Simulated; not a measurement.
**Be: one candidate of a structure search**

Where does this trial cell of Be go when cell and atoms are let free?

Method: DFT PBE, scalar-relativistic, plane waves, PAW.

### Step 1. The system as given

The structure is monoclinic, space group P2/m (No. 10). Conventional cell: a = 3.143 Å, b = 3.017 Å, c = 5.299 Å, α = 90.00°, β = 101.50°, γ = 90.00°. Around Be (site symmetry 2/m) lie 12 Be at 2.18 to 2.31 Å. Around Be (site symmetry m) lie 4 Be at 1.90 to 2.17 Å. Around Be (site symmetry m) lie 9 Be at 2.03 to 2.33 Å. Be (site symmetry 2/m) is surrounded by 12 Be at 2.17 to 2.47 Å.

Structure file:

```
Be
1.0
     3.14317    0.00000    0.00000
     0.00000    3.01686    0.00000
    -1.05677    0.00000    5.19285
Be
6
Direct
  0.00000 0.00000 0.00000
  0.03784 0.50000 0.32692
  0.60256 0.00000 0.32162
  0.96216 0.50000 0.67308
  0.39744 0.00000 0.67838
  0.50000 0.50000 0.00000
```

Recipe of the guess: one element on all sites of the BaBi5 type (P2/m, No. 10). Lengths come from tabulated atomic sizes and are only a guess.

### Step 2. Probe: one point on a coarse mesh

Input file input.yaml:

```yaml
crystal:
  lattice:
    - [3.14316643, 0.0, 0.0]
    - [0.0, 3.01685567, 0.0]
    - [-1.05677481, 0.0, 5.19284902]
  atoms:
    - { symbol: Be, position: [0.0, 0.0, 0.0] }
    - { symbol: Be, position: [0.037838, 0.5, 0.32692] }
    - { symbol: Be, position: [0.60256302, 0.0, 0.32161999] }
    - { symbol: Be, position: [0.962162, 0.5, 0.67308] }
    - { symbol: Be, position: [0.39743698, 0.0, 0.67838001] }
    - { symbol: Be, position: [0.5, 0.5, 0.0] }
basis:
  ecutwfc: 420
kpoints:
  mp_grid: { grid: [6, 6, 4] }
hamiltonian:
  xc: pbe
scf:
  occupations: { method: gaussian, width: 0.1 }
  lower_state_search: "off"
output:
  forces: true
  stress: true
  eigenvalues: true
```

Command:

```bash
dft run input.yaml --threads 1 --pin off --max-ram 2560MiB --backend cpu --events-out ev --progress --plain --runs-dir out
```

What it wrote, cut to the lines that bear on the results:

```text
[...]
SCF converged after 6 iterations
Free energy (F): -554.632969 eV
[...]
E sigma→0 (E₀):  -554.631740 eV
Entropy (-TS):   -0.002458 eV (-0.410 meV/atom)
Fermi energy:    7.714855 eV
[...]
--- Forces (eV/Å), atoms counted from 1 ---
  atom   1  Be    -0.00000000     0.00000000     0.00000000
  atom   2  Be     2.64246771     0.00000000    -1.57427347
  atom   3  Be    -0.18389209     0.00000000    -0.24564439
  atom   4  Be    -2.64246771    -0.00000000     1.57427347
  atom   5  Be     0.18389209    -0.00000000     0.24564439
  atom   6  Be     0.00000000     0.00000000     0.00000000
[...]
--- Stress (GPa, compression-positive) ---
        8.074778       0.000000      -4.591617
        0.000000       6.881726      -0.000000
       -4.591619      -0.000000      -1.848478
  P = ⅓ Tr σ = 4.3693 GPa (43.693 kbar)
--- Band table (eV; the first three rows and the last of 56) ---
  k-point 0: bands = ["-3.3675", "0.6940", "0.7130", "6.6874", "6.9355", "8.6070", "11.1979", "11.8092", "12.0813", "12.4445", "13.6356", "14.7814"]
[...]
```

Wall time 1.9 s (1 thread of Arm Neoverse V1, shared host); peak memory 0.3 GiB.

The probe gives pressure 4.4 GPa, largest force 3.08 eV/Å, gap on this mesh none (metal). A guess like this is first relaxed loosely on the coarse mesh.

### Step 3. A loose first relaxation

Changes to input.yaml since step 2:

```diff
@@ -25 +25,6 @@
   eigenvalues: true
+relax:
+  adjacent_minimum: "off"
+  f_tol: 0.04
+  max_steps: 70
+  cell: { stress_tol: 0.4 }
```

Command:

```bash
dft run input.yaml --threads 1 --pin off --max-ram 2560MiB --backend cpu --events-out ev --progress --plain --runs-dir out
```

What it wrote:

```text
Warning: RAYON_NUM_THREADS=1 ignored (pool sized by the plan → 1); use --threads N
Engine: dft, aarch64-unknown-linux-gnu
Pseudopotentials: kind: paw
Pseudopotential: Be, paw, valence charge 2, recommended cutoff 420 eV (normal), Be.paw
Functional definition: PBE
  parameter kappa = 0.804
  parameter beta = 0.06672455060314922
  exchange = pbe_x(kappa = kappa, mu = beta*pi^2/3)
  correlation = pbe_c(beta = beta)
Crystal: 6 atoms, lattice volume = 49.241 Å³
Basis set: ecut = 420 eV, 955 PW (Γ), exchange–correlation on 48×48×72 points (8 copies of the dense FFT grid, shifted against one another)
Bands: 12, of which v1, the nominal top of the filled ones, is band 6 counted from 1 (5 counted from 0)
Symmetry: 4 space group operations
Space group: P2/m (ITA 10), of the structure as read, at distance tolerance 3.7e-5 Å
k-points: 56 of 144
Non-local potential: Be, projectors of the file, l = 0: 2, l = 1: 2, l = 2: 1
PAW form: soft (Blöchl's): semilocal exchange-correlation on the pseudo side does not see the compensation charge
PAW one-centre angular grid: Be, 110 points (default); XC on 64 Gauss nodes
Initial density: superposition of atomic densities (neutral atoms: chi_scale 0, normalization atom), corrected by the library's trained network
Initial wavefunctions: pseudopotential atomic-orbital guess
Functional: x = pbe(κ = 0.804, μ = 0.2195149727645171), c = pbe(β = 0.06672455060314922)
SCF iter   1: F=—  HF=-554.633272 eV  |F-HF|=—  |Δ(HF+E_count)|=         —  Δρ=2.85e-3  dr2=5.16e-3  ethr=1.77e-3  ⟨swp⟩=5.1  Hψ=4215  notcnv=0  defer=1
preconditioner: auto → none  [metal: Δε(μ)=0.104 eV  Ē_g=8.836 eV  σ=0.100 eV  W_gap=0.45  n_scr=8 (ndim 8)  ℏωp=18.3 eV  f_vac=0.000  D(μ)=0.52/eV (n_scr^D=2)  sad-step TF]
SCF iter   2: F=—  HF=-554.633253 eV  |F-HF|=—  |Δ(HF+E_count)|=   1.90e-5  Δρ=1.71e-3  dr2=1.58e-3  ethr=4.30e-5  ⟨swp⟩=1.0  Hψ=1120  notcnv=0  defer=1
SCF iter   3: F=—  HF=-554.633078 eV  |F-HF|=—  |Δ(HF+E_count)|=   1.75e-4  Δρ=3.78e-4  dr2=3.88e-4  ethr=1.32e-5  ⟨swp⟩=1.0  Hψ=590  notcnv=0  defer=1
SCF iter   4: F=—  HF=-554.632994 eV  |F-HF|=—  |Δ(HF+E_count)|=   8.32e-5  Δρ=6.62e-5  dr2=1.40e-6  ethr=3.23e-6  ⟨swp⟩=2.5  Hψ=800  notcnv=0  defer=1
SCF iter   5: F=—  HF=-554.632969 eV  |F-HF|=—  |Δ(HF+E_count)|=   2.57e-5  Δρ=1.76e-5  dr2=2.79e-7  ethr=1.17e-8  ⟨swp⟩=2.2  Hψ=908  notcnv=0  defer=1
SCF iter   6: F=-554.632969 eV  HF=-554.632969 eV  |F-HF|=1.98e-8  |Δ(HF+E_count)|=   2.16e-7  Δρ=3.80e-6  dr2=1.72e-8  ethr=8.33e-10  ⟨swp⟩=6.6  Hψ=2729  notcnv=0
SCF 1 converged in 6 iterations: F = -554.632969 eV  dr2 = 1.72e-8
relax step   1: F+E_penalty+E_count = -554.63296854 eV  Δ(F+E_penalty+E_count) = +0.000e0 eV  max|allowed force component| = 2.642e0 eV/Å  Δτ_max = 0.0000 Å  P = +4.369 GPa  Ω = 49.241 Å³  (6 SCF iters, dr2 threshold 1.00e-7 eV, accepted)
Crystal: 6 atoms, lattice volume = 48.582 Å³
Basis set: ecut = 420 eV, 945 PW (Γ), exchange–correlation on 48×48×72 points (8 copies of the dense FFT grid, shifted against one another)
Initial density: handed on by an earlier stage of this run
Initial wavefunctions: those handed on with the density
iter 1 solved again at ethr=9.61e-4 eV; its pass at ethr=3.10e-3 eV (dr2=1.15e-1 eV) is discarded
SCF iter   1: F=—  HF=-555.628943 eV  |F-HF|=—  |Δ(HF+E_count)|=         —  Δρ=1.09e-2  dr2=1.15e-1  ethr=9.61e-4  ⟨swp⟩=1.0  Hψ=5402  notcnv=0
preconditioner: auto → none  [insulator: Δε(μ)=0.176 eV  Ē_g=9.099 eV  σ=0.100 eV  W_gap=0.68  n_scr=8 (ndim 8)  ℏωp=18.5 eV  f_vac=0.000  D(μ)=0.94/eV (n_scr^D=2)  ε∞_Penn≈5.1]
SCF iter   2: F=—  HF=-555.606804 eV  |F-HF|=—  |Δ(HF+E_count)|=   2.21e-2  Δρ=5.16e-3  dr2=4.64e-2  ethr=9.55e-4  ⟨swp⟩=2.1  Hψ=1263  notcnv=0  defer=2
SCF iter   3: F=—  HF=-555.597443 eV  |F-HF|=—  |Δ(HF+E_count)|=   9.36e-3  Δρ=2.60e-3  dr2=5.68e-3  ethr=3.87e-4  ⟨swp⟩=2.0  Hψ=1166  notcnv=0  defer=4
SCF iter   4: F=—  HF=-555.596425 eV  |F-HF|=—  |Δ(HF+E_count)|=   1.02e-3  Δρ=9.95e-4  dr2=4.98e-4  ethr=4.73e-5  ⟨swp⟩=1.1  Hψ=731  notcnv=0  defer=4
SCF iter   5: F=—  HF=-555.596351 eV  |F-HF|=—  |Δ(HF+E_count)|=   7.39e-5  Δρ=1.79e-4  dr2=1.06e-5  ethr=4.15e-6  ⟨swp⟩=1.3  Hψ=698  notcnv=0  defer=4
SCF iter   6: F=-555.596353 eV  HF=-555.596353 eV  |F-HF|=6.87e-8  |Δ(HF+E_count)|=   2.17e-6  Δρ=2.20e-5  dr2=8.63e-8  ethr=5.00e-9  ⟨swp⟩=4.3  Hψ=2849  notcnv=0
SCF 2 converged in 6 iterations: F = -555.596353 eV  dr2 = 8.63e-8
relax step   2: F+E_penalty+E_count = -555.59635340 eV  Δ(F+E_penalty+E_count) = -9.634e-1 eV  max|allowed force component| = 1.461e0 eV/Å  Δτ_max = 0.1962 Å  P = +0.788 GPa  Ω = 48.582 Å³  energy of the carried Pulay correction = +1.663e-4 eV  (6 SCF iters, dr2 threshold 6.00e-7 eV, accepted)
Crystal: 6 atoms, lattice volume = 47.452 Å³
Basis set: ecut = 420 eV, 935 PW (Γ), exchange–correlation on 48×48×72 points (8 copies of the dense FFT grid, shifted against one another)
iter 1 solved again at ethr=8.76e-4 eV; its pass at ethr=3.10e-3 eV (dr2=1.05e-1 eV) is discarded
SCF iter   1: F=—  HF=-556.109983 eV  |F-HF|=—  |Δ(HF+E_count)|=         —  Δρ=1.09e-2  dr2=1.06e-1  ethr=8.76e-4  ⟨swp⟩=1.0  Hψ=5205  notcnv=0
preconditioner: auto → none  [insulator: Δε(μ)=0.225 eV  Ē_g=9.357 eV  σ=0.100 eV  W_gap=0.54  n_scr=8 (ndim 8)  ℏωp=18.7 eV  f_vac=0.000  D(μ)=0.88/eV (n_scr^D=2)  ε∞_Penn≈5.0]
SCF iter   2: F=—  HF=-556.083247 eV  |F-HF|=—  |Δ(HF+E_count)|=   2.67e-2  Δρ=4.42e-3  dr2=2.48e-2  ethr=8.76e-4  ⟨swp⟩=2.3  Hψ=1279  notcnv=0  defer=3
SCF iter   3: F=—  HF=-556.078471 eV  |F-HF|=—  |Δ(HF+E_count)|=   4.78e-3  Δρ=2.25e-3  dr2=5.09e-3  ethr=2.07e-4  ⟨swp⟩=2.1  Hψ=925  notcnv=0  defer=3
SCF iter   4: F=—  HF=-556.077566 eV  |F-HF|=—  |Δ(HF+E_count)|=   9.05e-4  Δρ=1.04e-3  dr2=8.42e-4  ethr=4.24e-5  ⟨swp⟩=1.0  Hψ=658  notcnv=0  defer=3
SCF iter   5: F=—  HF=-556.077419 eV  |F-HF|=—  |Δ(HF+E_count)|=   1.46e-4  Δρ=2.49e-4  dr2=4.15e-5  ethr=7.02e-6  ⟨swp⟩=1.3  Hψ=712  notcnv=0  defer=3
SCF iter   6: F=—  HF=-556.077241 eV  |F-HF|=—  |Δ(HF+E_count)|=   1.78e-4  Δρ=3.19e-5  dr2=5.06e-7  ethr=5.00e-9  ⟨swp⟩=4.6  Hψ=3443  notcnv=0
SCF iter   7: F=-556.077241 eV  HF=-556.077241 eV  |F-HF|=1.18e-9  |Δ(HF+E_count)|=   5.83e-9  Δρ=2.70e-6  dr2=3.53e-9  ethr=4.22e-9  ⟨swp⟩=2.0  Hψ=2037  notcnv=0
SCF 3 converged in 7 iterations: F = -556.077241 eV  dr2 = 3.53e-9
relax step   3: F+E_penalty+E_count = -556.07724075 eV  Δ(F+E_penalty+E_count) = -4.809e-1 eV  max|allowed force component| = 3.257e-1 eV/Å  Δτ_max = 0.1669 Å  P = +0.194 GPa  Ω = 47.452 Å³  energy of the carried Pulay correction = +4.568e-4 eV  (7 SCF iters, dr2 threshold 6.00e-7 eV, accepted)
Crystal: 6 atoms, lattice volume = 47.444 Å³
Basis set: ecut = 420 eV, 943 PW (Γ), exchange–correlation on 48×48×72 points (8 copies of the dense FFT grid, shifted against one another)
iter 1 solved again at ethr=4.84e-4 eV; its pass at ethr=3.10e-3 eV (dr2=5.81e-2 eV) is discarded
SCF iter   1: F=—  HF=-556.136370 eV  |F-HF|=—  |Δ(HF+E_count)|=         —  Δρ=6.25e-3  dr2=6.17e-2  ethr=4.84e-4  ⟨swp⟩=1.0  Hψ=4884  notcnv=0
preconditioner: auto → none  [metal: Δε(μ)=0.074 eV  Ē_g=9.362 eV  σ=0.100 eV  W_gap=0.40  n_scr=8 (ndim 8)  ℏωp=18.7 eV  f_vac=0.000  D(μ)=0.52/eV (n_scr^D=2)]
SCF iter   2: F=—  HF=-556.125254 eV  |F-HF|=—  |Δ(HF+E_count)|=   1.11e-2  Δρ=3.34e-3  dr2=2.38e-2  ethr=4.84e-4  ⟨swp⟩=2.1  Hψ=1316  notcnv=0  defer=4
SCF iter   3: F=—  HF=-556.119214 eV  |F-HF|=—  |Δ(HF+E_count)|=   6.04e-3  Δρ=9.85e-4  dr2=5.32e-4  ethr=1.98e-4  ⟨swp⟩=2.1  Hψ=823  notcnv=0  defer=4
SCF iter   4: F=—  HF=-556.118853 eV  |F-HF|=—  |Δ(HF+E_count)|=   3.61e-4  Δρ=2.46e-4  dr2=1.84e-5  ethr=4.43e-6  ⟨swp⟩=1.9  Hψ=904  notcnv=0  defer=4
SCF iter   5: F=-556.118855 eV  HF=-556.118855 eV  |F-HF|=1.01e-7  |Δ(HF+E_count)|=   1.30e-6  Δρ=2.70e-5  dr2=1.30e-7  ethr=5.00e-9  ⟨swp⟩=4.4  Hψ=3081  notcnv=0
SCF 4 converged in 5 iterations: F = -556.118855 eV  dr2 = 1.30e-7
relax step   4: F+E_penalty+E_count = -556.11885470 eV  Δ(F+E_penalty+E_count) = -4.161e-2 eV  max|allowed force component| = 8.657e-3 eV/Å  Δτ_max = 0.0491 Å  P = -0.520 GPa  Ω = 47.444 Å³  energy of the carried Pulay correction = +4.589e-4 eV  (5 SCF iters, dr2 threshold 6.00e-7 eV, accepted)
Crystal: 6 atoms, lattice volume = 47.019 Å³
iter 1 solved again at ethr=6.25e-7 eV; its pass at ethr=3.10e-3 eV (dr2=7.50e-5 eV) is discarded
SCF iter   1: F=—  HF=-556.121669 eV  |F-HF|=—  |Δ(HF+E_count)|=         —  Δρ=4.33e-4  dr2=7.70e-5  ethr=6.25e-7  ⟨swp⟩=2.0  Hψ=4467  notcnv=0
preconditioner: auto → none  [metal: Δε(μ)=0.072 eV  Ē_g=9.421 eV  σ=0.100 eV  W_gap=0.39  n_scr=8 (ndim 8)  ℏωp=18.8 eV  f_vac=0.000  D(μ)=0.51/eV (n_scr^D=2)]
SCF iter   2: F=—  HF=-556.121416 eV  |F-HF|=—  |Δ(HF+E_count)|=   2.54e-4  Δρ=2.21e-4  dr2=2.71e-5  ethr=6.25e-7  ⟨swp⟩=2.1  Hψ=851  notcnv=0
SCF iter   3: F=—  HF=-556.121409 eV  |F-HF|=—  |Δ(HF+E_count)|=   6.12e-6  Δρ=1.20e-4  dr2=8.69e-6  ethr=2.25e-7  ⟨swp⟩=2.2  Hψ=888  notcnv=0
SCF iter   4: F=-556.121407 eV  HF=-556.121407 eV  |F-HF|=1.48e-9  |Δ(HF+E_count)|=   2.61e-6  Δρ=7.78e-6  dr2=1.51e-8  ethr=5.00e-9  ⟨swp⟩=3.3  Hψ=2429  notcnv=0
SCF 5 converged in 4 iterations: F = -556.121407 eV  dr2 = 1.51e-8
relax step   5: F+E_penalty+E_count = -556.12140682 eV  Δ(F+E_penalty+E_count) = -2.552e-3 eV  max|allowed force component| = 1.354e-3 eV/Å  Δτ_max = 0.0013 Å  P = +0.617 GPa  Ω = 47.019 Å³  energy of the carried Pulay correction = +5.698e-4 eV  (4 SCF iters, dr2 threshold 6.00e-7 eV, accepted)
Crystal: 6 atoms, lattice volume = 47.237 Å³
Basis set: ecut = 420 eV, 939 PW (Γ), exchange–correlation on 48×48×72 points (8 copies of the dense FFT grid, shifted against one another)
iter 1 solved again at ethr=2.26e-7 eV; its pass at ethr=3.10e-3 eV (dr2=2.71e-5 eV) is discarded
SCF iter   1: F=—  HF=-556.122418 eV  |F-HF|=—  |Δ(HF+E_count)|=         —  Δρ=2.93e-4  dr2=2.75e-5  ethr=2.26e-7  ⟨swp⟩=2.4  Hψ=4269  notcnv=0
preconditioner: auto → none  [metal: Δε(μ)=0.026 eV  Ē_g=9.392 eV  σ=0.100 eV  W_gap=0.14  n_scr=8 (ndim 8)  ℏωp=18.7 eV  f_vac=0.000  D(μ)=0.55/eV (n_scr^D=2)]
SCF iter   2: F=—  HF=-556.122173 eV  |F-HF|=—  |Δ(HF+E_count)|=   2.45e-4  Δρ=1.40e-4  dr2=6.25e-6  ethr=2.26e-7  ⟨swp⟩=1.0  Hψ=672  notcnv=0
SCF iter   3: F=—  HF=-556.122172 eV  |F-HF|=—  |Δ(HF+E_count)|=   1.03e-6  Δρ=4.29e-5  dr2=4.19e-6  ethr=5.21e-8  ⟨swp⟩=2.1  Hψ=864  notcnv=0
SCF iter   4: F=-556.122171 eV  HF=-556.122171 eV  |F-HF|=1.95e-10  |Δ(HF+E_count)|=   1.08e-6  Δρ=3.30e-6  dr2=1.92e-9  ethr=5.00e-9  ⟨swp⟩=2.8  Hψ=2217  notcnv=0
SCF 6 converged in 4 iterations: F = -556.122171 eV  dr2 = 1.92e-9
relax step   6: F+E_penalty+E_count = -556.12217053 eV  Δ(F+E_penalty+E_count) = -7.637e-4 eV  max|allowed force component| = 8.310e-4 eV/Å  Δτ_max = 0.0002 Å  P = +0.064 GPa  Ω = 47.237 Å³  energy of the carried Pulay correction = +5.127e-4 eV  (4 SCF iters, dr2 threshold 6.00e-7 eV, accepted)
Initial wavefunctions: pseudopotential atomic-orbital guess (no wavefunctions were taken with the density)
iter 1 solved again at ethr=2.51e-9 eV; its pass at ethr=3.10e-3 eV (dr2=3.02e-7 eV) is discarded
SCF iter   1: F=—  HF=-556.122699 eV  |F-HF|=—  |Δ(HF+E_count)|=         —  Δρ=7.63e-5  dr2=2.55e-7  ethr=2.51e-9  ⟨swp⟩=3.0  Hψ=5653  notcnv=0
preconditioner: auto → none  [metal: Δε(μ)=0.026 eV  Ē_g=9.392 eV  σ=0.100 eV  W_gap=0.15  n_scr=8 (ndim 8)  ℏωp=18.7 eV  f_vac=0.000  D(μ)=0.55/eV (n_scr^D=2)]
SCF iter   2: F=—  HF=-556.122462 eV  |F-HF|=—  |Δ(HF+E_count)|=   2.37e-4  Δρ=3.87e-5  dr2=6.62e-8  ethr=2.12e-9  ⟨swp⟩=2.0  Hψ=1005  notcnv=0
SCF iter   3: F=-556.122463 eV  HF=-556.122463 eV  |F-HF|=1.51e-9  |Δ(HF+E_count)|=   5.29e-7  Δρ=1.07e-6  dr2=1.83e-9  ethr=3.20e-11  ⟨swp⟩=2.4  Hψ=2258  notcnv=0
SCF 7 converged in 3 iterations: F = -556.122463 eV  dr2 = 1.83e-9
relax step   7: F+E_penalty+E_count = -556.12246297 eV  Δ(F+E_penalty+E_count) = -2.924e-4 eV  max|allowed force component| = 8.300e-4 eV/Å  Δτ_max = 0.0000 Å  P = +0.078 GPa  Ω = 47.237 Å³  stress off target by 2.92e-1 GPa  SCF on the basis re-selected at this cell (its energy is not comparable with the rows above)  (3 SCF iters)
basis re-selected at this cell: Δ(F+E_penalty+E_count) = -2.924e-4 eV, ΔP = +0.014 GPa vs the last step (what re-selecting the basis moved, of the pressure what is left beyond the Pulay correction that the steps carried, after the strain that the cell walked since its last selection, with what the two solves' SCF thresholds leave and, on support functions, any second-order correction that the steps lacked; it is no measure of the basis error at this ecutwfc). This SCF's stress stands 2.92e-1 GPa from its target on what of the cell is left free (relax.cell.stress_tol is 4.00e-1 GPa) and its largest allowed force component is 8.30e-4 eV/Å (relax.f_tol is 4.00e-2 eV/Å): within both
SCF converged after 3 iterations
Free energy (F): -556.122463 eV
Harris-Foulkes:  -556.122463 eV  (|F-HF|=1.51e-9)
Internal energy: -556.119721 eV  (E = F + TS)
E sigma→0 (E₀):  -556.121092 eV
Entropy (-TS):   -0.002742 eV (-0.457 meV/atom)
Fermi energy:    8.682375 eV
--- Per-component energies (eV) ---
  E_band       = 37.596472
  E_kinetic    = 127.448632
  E_local      = 17.335622  (includes V_loc(G=0)·N_el)
  E_nonlocal   = 26.058989
  E_hartree    = 0.135078
  E_xc         = -118.850064
  E_vxc        = -125.034000  (∫ρ·V_xc dr)
  E_paw        = -357.371194  (= ΣΔE_a)
  E_vpaw       = -8.482927  (= ΣTr[D̂ρ^β])
  E_aug_tail   = -0.000004  (compensation charges beyond the density's cutoff)
  E_ewald      = -250.876779
  E_smearing   = -0.002742  (= −TS)
  E_closure    = -0.000000  (closes the sum)
  Σ components = -556.122463   (vs F -556.122463, Δ=0.00e0)
--- Forces (eV/Å), atoms counted from 1 ---
  atom   1  Be     0.00000000     0.00000000     0.00000000
  atom   2  Be    -0.00083000     0.00000000     0.00011838
  atom   3  Be    -0.00039481     0.00000000     0.00013525
  atom   4  Be     0.00083000     0.00000000    -0.00011838
  atom   5  Be     0.00039481     0.00000000    -0.00013525
  atom   6  Be     0.00000000     0.00000000     0.00000000
  max |Σ_I F_I| component: 1.08e-19 eV/Å
--- Stress (GPa, compression-positive) ---
        0.030185       0.000000      -0.141901
        0.000000      -0.012552       0.000000
       -0.141901       0.000000       0.215616
  P = ⅓ Tr σ = 0.0777 GPa (0.777 kbar)
--- Band table (eV; the first three rows and the last of 56) ---
  k-point 0: bands = ["-3.2099", "1.7568", "1.7568", "6.0221", "7.5333", "7.5333", "11.8915", "11.8915", "12.4556", "12.4557", "12.5408", "18.1048"]
  k-point 1: bands = ["-2.9010", "-0.4105", "4.3502", "6.3118", "6.4303", "9.5551", "9.6730", "11.7636", "12.2103", "12.3318", "15.0543", "15.7194"]
  k-point 2: bands = ["-1.9699", "-1.9699", "5.9036", "6.0557", "7.6516", "7.6516", "11.9528", "11.9529", "12.3390", "12.3391", "12.3893", "12.5831"]
  k-point 55: bands = ["2.5414", "2.5415", "2.5416", "2.5417", "3.3644", "3.3644", "8.6611", "8.6611", "11.6853", "11.6854", "11.6859", "11.6861"]
--- Relaxed structure (6 steps of the walk, 6 accepted, 1 SCFs on fresh bases) ---
  F+E_penalty+E_count = -556.12246297 eV   max|allowed force component| = 8.300e-4 eV/Å   (the final SCF, on the basis selected at the relaxed cell)
  cell:  # Å, volume = 47.2375 Å³
    - [3.1667288120823045, -6.609975838682201e-34, -0.16269706613160506]
    - [-3.170645259083402e-33, 3.153802231580912, 3.1774163745224657e-34]
    - [-1.3334898525014418, 7.691581460659829e-34, 4.798295013674754]
  atoms:
    - { symbol: Be, position: [-5.585197804693436e-19, -4.0063961783136996e-33, 4.871709266703932e-20] }
    - { symbol: Be, position: [0.16669509605167168, 0.5, 0.3333328931725376] }
    - { symbol: Be, position: [0.6666830845360558, 7.000550082044698e-34, 0.33333200777172484] }
    - { symbol: Be, position: [0.8333049039483282, 0.5, 0.6666671068274624] }
    - { symbol: Be, position: [0.33331691546394415, 1.3385164529267857e-33, 0.6666679922282753] }
    - { symbol: Be, position: [0.5, 0.5, 0.0] }
```

Wall time 15 s (1 thread of Arm Neoverse V1, shared host); peak memory 0.31 GiB.

Relaxation path:

```csv
step,energy from step 1 (eV/cell),largest force component (eV/Å),pressure (GPa),volume (Å³)
1,0.0000,2.6425,4.37,49.24
2,-0.9634,1.4613,0.79,48.58
3,-1.4443,0.3257,0.19,47.45
4,-1.4859,0.0087,-0.52,47.44
5,-1.4884,0.0014,0.62,47.02
6,-1.4892,0.0008,0.06,47.24
7,-1.4895,0.0008,0.08,47.24
```

Step 1 is the start. Step 7 repeats the geometry before it on a plane-wave basis chosen anew for that cell, so its energy need not be comparable with the rows above.

|  | before | after | change |
| --- | --- | --- | --- |
| a (Å) | 3.143 | 3.171 | +0.9 % |
| b (Å) | 3.017 | 3.154 | +4.5 % |
| c (Å) | 5.299 | 4.980 | -6.0 % |
| β (°) | 101.50 | 108.47 | +6.9 % |
| volume (Å³/atom) | 8.21 | 7.87 | -4.1 % |
| shortest distance (Å) | 1.896 | 2.228 | +17.5 % |
| space group (0.01 Å) | P2/m | I4/mmm | changed |

(Continued in part 2 of 2.)
